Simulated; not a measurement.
# Ti2AlC: from a guess to a relaxed structure, part 3 of 3

Where does this trial cell of Ti2AlC go when cell and atoms are let free?

DFT PBE, scalar-relativistic, plane waves, PAW. The steps go on from the part before.

## (5) The same system, input altered

input.yaml reads:

```yaml
crystal:
  lattice:
    - [3.0663315506, 0.0, 0.0]
    - [-1.5331657753, 2.6555210193, 0.0]
    - [0.0, 0.0, 13.7439761622]
  atoms:
    - { symbol: Ti, position: [0.3333333333, 0.6666666667, 0.0832482888] }
    - { symbol: Ti, position: [0.6666666667, 0.3333333333, 0.5832482888] }
    - { symbol: Ti, position: [0.6666666667, 0.3333333333, 0.9167517112] }
    - { symbol: Ti, position: [0.3333333333, 0.6666666667, 0.4167517112] }
    - { symbol: Al, position: [0.3333333333, 0.6666666667, 0.75] }
    - { symbol: Al, position: [0.6666666667, 0.3333333333, 0.25] }
    - { symbol: C, position: [0.0, 0.0, 0.0] }
    - { symbol: C, position: [0.0, 0.0, 0.5] }
basis:
  ecutwfc: 420
kpoints:
  mp_grid: { grid: [12, 12, 4] }
hamiltonian:
  xc: pbe
  hubbard: { sites: [{ species: Ti, l: d, u_eff: -5.0 }] }
scf:
  occupations: { method: gaussian, width: 0.1 }
  max_iter: 50
output:
  forces: true
  eigenvalues: true
  stress: true
```

On the command line:

```bash
$ dft run input.yaml --threads 1 --pin off --max-ram 2560MiB --backend cpu --events-out ev --progress --plain --runs-dir out
```


```text
Warning: RAYON_NUM_THREADS=1 ignored (pool sized by the plan → 1); use --threads N
Ti: projections on atomic orbitals take those of the free atom [Ne] 3s2 3p6 3d2 4s2, of charge +0.00 (hamiltonian.pseudopotentials.projection_atoms); the dataset's partial waves leave at most 4.1e-7 of an orbital's norm unspanned inside its sphere
[...]
  atom   5  Al     0.00000000    -0.00000000    -0.00000000
  atom   6  Al    -0.00000000     0.00000000     0.00000000
  atom   7  C     -0.00000000     0.00000000    -0.00000000
  atom   8  C     -0.00000000     0.00000000     0.00000000
[...]
--- Stress (GPa, compression-positive) ---
       -3.235603       0.000000      -0.000000
        0.000000      -3.235603      -0.000000
       -0.000000      -0.000000      -4.343211
  P = ⅓ Tr σ = -3.6048 GPa (-36.048 kbar)
--- Band table (eV; the first three rows and the last of 57) ---
[...]
Occupation matrices written to <dir>
```

Wall time 72 s (1 thread of Intel Xeon at 2.50GHz (Skylake/Cascade Lake), shared host); peak memory 0.71 GiB.

## (6) A look at that input

The run converged and reported no error. Convergence says nothing about whether the input makes sense.

Look at the input: hamiltonian.hubbard.sites is [{species: Ti, l: d, u_eff: -5.0}]. The Hubbard parameter is far from any physical value.

To undo it: delete hamiltonian.hubbard.sites.

| run | ending | energy change | pressure (GPa) | gap (eV) | force (eV/Å) | cycles | time |
| --- | --- | --- | --- | --- | --- | --- | --- |
| step 4 | converged | 0 | 0.0 | 0.00 | 0.00 | - | 3.7 min |
| altered | converged | -2.58 eV/atom (U changed: no physical gain or loss) | -3.6 | 0.00 | 0.35 | 9 | 72 s |

Changing the Hubbard U moves the energy by -2.58 eV/atom, and the pressure goes from 0.0 to -3.6 GPa and the largest force goes from 0.00 to 0.35 eV/Å. The U term adds an energy of its own, so the shift says nothing about which run is better.

## (7) Summary of results

What follows sums up all 3 parts. Changes of volume or cell count from the first structure of part 1.

| quantity | value |
| --- | --- |
| symmetry at the end (tolerance 0.05 Å) | space group P6_3/mmc (No. 194) |
| conventional cell | a = 3.066 Å, b = 3.066 Å, c = 13.744 Å, α = 90.00°, β = 90.00°, γ = 120.00° |
| volume | 13.99 Å³/atom |
| energy over the elements | -0.71 eV/atom |
| gap on the mesh | none (metal) |

The space group P6_3/mmc (No. 194) is kept, and the volume per atom grows by 1.0 % from the first guess. A negative formation energy is needed for stability but isn't enough; other structures and compounds were not set against it here. No finished test with a distortion of lower symmetry is shown, so the end may be a saddle point. Other magnetic orders were not searched.
